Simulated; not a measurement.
# The Nb-H system: small convex hull from a Python script

The task is a small convex hull, for the Nb-H system.

The COD entry's cell or inner coordinates are ideal or old and differ from later refinements, so a difference from it is no clean test against experiment.

Program: an electronic-structure code, driven from Python. Level of theory: DFT r2SCAN, plane waves, PAW. These are calculated values, not measurements.

## Step 1: The system

NbH2 Fm-3m: Symmetry: Fm-3m, No. 225, cubic system. The conventional cell has a = 4.563 Å, b = 4.563 Å, c = 4.563 Å, α = 90.00°, β = 90.00°, γ = 90.00°. Around Nb (site symmetry m-3m) lie 8 H at 1.98 Å. H (site symmetry -43m) has 4 Nb at 1.98 Å as nearest neighbours.

NbH Cmme: Symmetry: Cmme, No. 67, orthorhombic system. The conventional cell has a = 3.691 Å, b = 4.786 Å, c = 4.804 Å, α = 90.00°, β = 90.00°, γ = 90.00°. Around Nb (site symmetry mm2) lie 4 H at 1.99 Å. Around H (site symmetry 222) lie 2 H at 1.85 Å and 4 Nb at 1.99 Å.

Nb Im-3m: The structure is cubic, space group Im-3m (No. 229). Conventional cell: a = 3.328 Å, b = 3.328 Å, c = 3.328 Å, α = 90.00°, β = 90.00°, γ = 90.00°. Around Nb (site symmetry m-3m) lie 8 Nb at 2.88 Å.

H in a box: Symmetry: Pmmm, No. 47, orthorhombic system. Conventional cell: a = 9.000 Å, b = 9.500 Å, c = 10.000 Å, α = 90.00°, β = 90.00°, γ = 90.00°. H (site symmetry mm2) is surrounded by 1 H at 0.75 Å.

Input file nbh2_nbh2_fm_3m.vasp:

```text
NbH2
1.0
   0.00000000    2.28150000    2.28150000
   2.28150000    0.00000000    2.28150000
   2.28150000    2.28150000    0.00000000
Nb H
1 2
Direct
   0.00000000    0.00000000    0.00000000
   0.25000000    0.25000000    0.25000000
   0.75000000    0.75000000    0.75000000
```

Input file nbh2_nbh_cmme.xyz:

```xyz
4
Lattice="1.84536657 -2.39320053 0.0 1.84536657 2.39320053 0.0 0.0 0.0 4.80422915" Properties=species:S:1:pos:R:3 pbc="T T T"
Nb    1.84536657   -1.19660027    1.29156358
Nb    1.84536657    1.19660027    3.51266557
H     0.92268328    0.00000000    0.00000000
H     2.76804986    0.00000000    0.00000000
```

The script reads nbh2_nb.xyz:

```xyz
1
Lattice="-1.66395 1.66395 1.66395 1.66395 -1.66395 1.66395 1.66395 1.66395 -1.66395" Properties=species:S:1:pos:R:3 pbc="T T T"
Nb    0.00000000    0.00000000    0.00000000
```

nbh2_h2.cif, read by the script:

```cif
data_H
_cell_length_a 9.000000
_cell_length_b 9.500000
_cell_length_c 10.000000
_cell_angle_alpha 90.00000
_cell_angle_beta 90.00000
_cell_angle_gamma 90.00000
_symmetry_space_group_name_H-M 'P 1'
_symmetry_Int_Tables_number 1
loop_
_symmetry_equiv_pos_as_xyz
'x, y, z'
loop_
_atom_site_label
_atom_site_type_symbol
_atom_site_fract_x
_atom_site_fract_y
_atom_site_fract_z
H1 H    0.500000    0.500000    0.462500
H2 H    0.500000    0.500000    0.537500
```

## Step 2: The code

run_hull.py reads:

```python
"""Stability of Nb-H compounds against each other, after relaxing atoms and volume at fixed cell shape."""

from collections import Counter
import warnings

import dft as az
from ase.io import read
import matplotlib.pyplot as plt
import numpy as np
from scipy.spatial import ConvexHull
from tabulate import tabulate

params = {
    "cutoff_ev": 750,
    "xc": "r2SCAN",
    "scf_tol": 1e-05,
    "kspacing": 0.39,
    "occupations": "fermi_dirac",
    "width_ev": 0.02,
}

GASES = {"H2"}


def run_phase(name, crystal):
    calc = (
        crystal.calculation()
        .accuracy("low")
        .basis(params["cutoff_ev"])
        .functional(params["xc"])
        .scf(tolerance=params["scf_tol"])
        .eigensolver("davidson", mixed_precision=False)
        .kpoints(spacing=params["kspacing"])
        .occupations(params["occupations"], width=params["width_ev"])
    )
    if name in GASES:
        return calc.kpoints(1, 1, 1).relax(force_tolerance=0.01).run(threads=1)
    calc = calc.relax(force_tolerance=0.01, fix_cell=["shape"])
    return calc.run(threads=1)


def counts(outcome):
    return Counter(site.symbol for site in outcome.lattice.sites)

def formation_energy(outcome, mu):
    n = counts(outcome)
    return (outcome.report["energy_sigma0_ev"] - sum(k * mu[element] for element, k in n.items())) / sum(n.values())

warnings.simplefilter("ignore")

phases = {}
atoms = read("nbh2_nbh2_fm_3m.vasp", format="vasp")
nbh2_fm_3m = az.Crystal.from_ase(atoms)
phases["NbH2 Fm-3m"] = nbh2_fm_3m
nbh_cmme = az.Crystal.from_extxyz("nbh2_nbh_cmme.xyz")
phases["NbH Cmme"] = nbh_cmme
nb = az.Crystal.from_extxyz("nbh2_nb.xyz")
phases["Nb"] = nb
atoms = read("nbh2_h2.cif")
h2 = az.Crystal.from_ase(atoms)
phases["H2"] = h2

done = {}
for name, crystal in phases.items():
    done[name] = run_phase(name, crystal)
    print(f"{name}: {done[name].report['energy_sigma0_ev']:.4f} eV, {len(done[name].lattice.sites)} atoms")

# chemical potentials of the elements at zero temperature
references = {"Nb": "Nb", "H": "H2"}
mu = {element: done[name].report["energy_sigma0_ev"] / len(done[name].lattice.sites) for element, name in references.items()}
points = sorted((counts(o)["H"] / len(o.lattice.sites), formation_energy(o, mu), name) for name, o in done.items())

xy = np.array([(x, e) for x, e, _ in points] + [(0.5, 10.0)])
hull = sorted(tuple(xy[i]) for i in ConvexHull(xy).vertices if xy[i, 1] < 5)
rows = [(name, x, e, e - np.interp(x, *zip(*hull))) for x, e, name in points]
print(tabulate(rows, headers=["phase", "x(H)", "E_form (eV/atom)", "above hull (eV/atom)"], floatfmt=".4f", tablefmt="github"))
print("on the hull of these phases:", ", ".join(row[0] for row in rows if row[3] < 1e-6))
stable = [row for row in rows if row[3] < 1e-6]
plt.figure(figsize=(4.5, 3.2))
plt.plot([row[1] for row in stable], [row[2] for row in stable], "k-o")
plt.plot([row[1] for row in rows], [row[2] for row in rows], "r.")
plt.xlabel("fraction of H")
plt.ylabel("formation energy (eV/atom)")
plt.tight_layout()
plt.savefig("hull.png", dpi=100)
```

## Step 3: Running it

Started as:

```console
$ python run_hull.py
```

The program printed:

```text
NbH2 Fm-3m: -4596.3403 eV, 3 atoms
NbH Cmme: -9160.0062 eV, 4 atoms
Nb: -4563.6073 eV, 1 atoms
H2: -31.8923 eV, 2 atoms
| phase      |   x(H) |   E_form (eV/atom) |   above hull (eV/atom) |
|------------|--------|--------------------|------------------------|
| Nb         | 0.0000 |             0.0000 |                 0.0000 |
| NbH Cmme   | 0.5000 |            -0.2249 |                 0.0000 |
| NbH2 Fm-3m | 0.6667 |            -0.2802 |                 0.0000 |
| H2         | 1.0000 |             0.0000 |                 0.0000 |
on the hull of these phases: Nb, NbH Cmme, NbH2 Fm-3m, H2
```

Run time: 70 s. Hardware: 1 thread of AMD EPYC 7R43 (Zen 3), shared host; peak memory 1 GiB.

## Step 4: Run by run

The 4 runs, in the order started:

```
run          system  space group at the end  k spacing     k mesh  energy (eV/atom)  from the elements (meV/atom)  SCF cycles in all  CPU time (s)
  1  NbH2 (3 atoms)                   Fm-3m       0.39    not set        -1532.1134                        -280.2                 18           6.9
  2   NbH (4 atoms)                    Cmme       0.39    not set        -2290.0016                        -224.9                 20            34
  3     Nb (1 atom)                   Im-3m       0.39    not set        -4563.6073                           0.0                 15           4.2
  4     H (2 atoms)                    Pmmm    not set  [1, 1, 1]          -15.9461                           0.0                 11            21
```

Energies are extrapolated to zero smearing width, as in the script. Totals carry meaning only in balanced differences at one level of theory.

## Step 5: The relaxation of run 1, step by step

The steps of the relaxation:

| step | E - E(step 1) (eV/cell) | largest force component (eV/Å) | pressure (GPa) | volume (Å³) |
| --- | --- | --- | --- | --- |
| 1 | 0.0000 | 0.0000 | -1.98 | 23.75 |
| 2 | 0.0019 | 0.0000 | 3.10 | 23.12 |
| 3 | -0.0016 | 0.0000 | -0.06 | 23.50 |
| 4 | -0.0016 | 0.0000 | 0.00 | 23.50 |
| 5 | -0.0016 | 0.0000 | 0.00 | 23.50 |

Step 1 is the start. Step 5 repeats the geometry before it on a plane-wave basis chosen anew for that cell, so its energy need not be comparable with the rows above. Step 2 was tried and not accepted.

Lengths and angles in the start's conventional setting:

|  | before | after | change |
| --- | --- | --- | --- |
| a (Å) | 4.563 | 4.547 | -0.4 % |
| b (Å) | 4.563 | 4.547 | -0.4 % |
| c (Å) | 4.563 | 4.547 | -0.4 % |
| volume (Å³/atom) | 7.92 | 7.83 | -1.1 % |
| shortest distance (Å) | 1.976 | 1.969 | -0.4 % |
| space group (0.01 Å) | Fm-3m | Fm-3m | same |

The run keeps the 48 symmetry operations of the start, so it could not have lowered the symmetry.

## Step 6: The relaxation of run 3, step by step

The steps of the relaxation:

| step | E - E(step 1) (eV/cell) | largest force component (eV/Å) | pressure (GPa) | volume (Å³) |
| --- | --- | --- | --- | --- |
| 1 | 0.0000 | 0.0000 | -2.38 | 18.43 |
| 2 | 0.0083 | 0.0000 | 5.55 | 17.57 |
| 3 | -0.0020 | 0.0000 | -0.02 | 18.16 |
| 4 | -0.0020 | 0.0000 | -0.01 | 18.16 |

Step 1 is the start. Step 4 repeats the geometry before it on a plane-wave basis chosen anew for that cell, so its energy need not be comparable with the rows above. Step 2 was tried and not accepted.

Lengths and angles in the start's conventional setting:

|  | before | after | change |
| --- | --- | --- | --- |
| a (Å) | 3.328 | 3.312 | -0.5 % |
| b (Å) | 3.328 | 3.312 | -0.5 % |
| c (Å) | 3.328 | 3.312 | -0.5 % |
| volume (Å³/atom) | 18.43 | 18.16 | -1.4 % |
| shortest distance (Å) | 2.882 | 2.868 | -0.5 % |
| space group (0.01 Å) | Im-3m | Im-3m | same |

Forces and stress were held to the start's 48 operations: a distortion of lower symmetry was not tested.

## Step 7: Results

| quantity | value |
| --- | --- |
| on the hull of these phases | Nb, NbH Cmme, NbH2 Fm-3m, H2 |
| runs compared | 4 |
| energy of NbH2 (run 1) from the elements | -280 meV/atom |
| energy of NbH (run 2) from the elements | -225 meV/atom |

In words: Among these few phases the hull runs through Nb, NbH Cmme, NbH2 Fm-3m, H2; other phases, not tried, may lie lower. NbH2 lies 280 meV/atom below its elements, the most of the cells tried. The dearest, run 2 (NbH (4 atoms)), took some 7.9 times as long as run 3 (Nb (1 atom)). In run 1, the volume shrank by 1.1 % over 2 moves, and the space group stayed Fm-3m. In run 3, the volume shrank by 1.4 % over 1 move, and the space group stayed Im-3m. Notes:
- The run is spin-unpolarised.
- For the metals among these cells the mesh is coarse, so their volumes and pressures are rough.
- The program warned that this SCF threshold is loose for forces or stresses.
- Atoms and volume are relaxed with the cell's shape held, which in cells of lower than cubic symmetry can hide stresses and shift volumes.
- Differences under about 40 meV an atom lie within the error of mesh and functional, so such verdicts may flip; only the cells listed enter the hull.
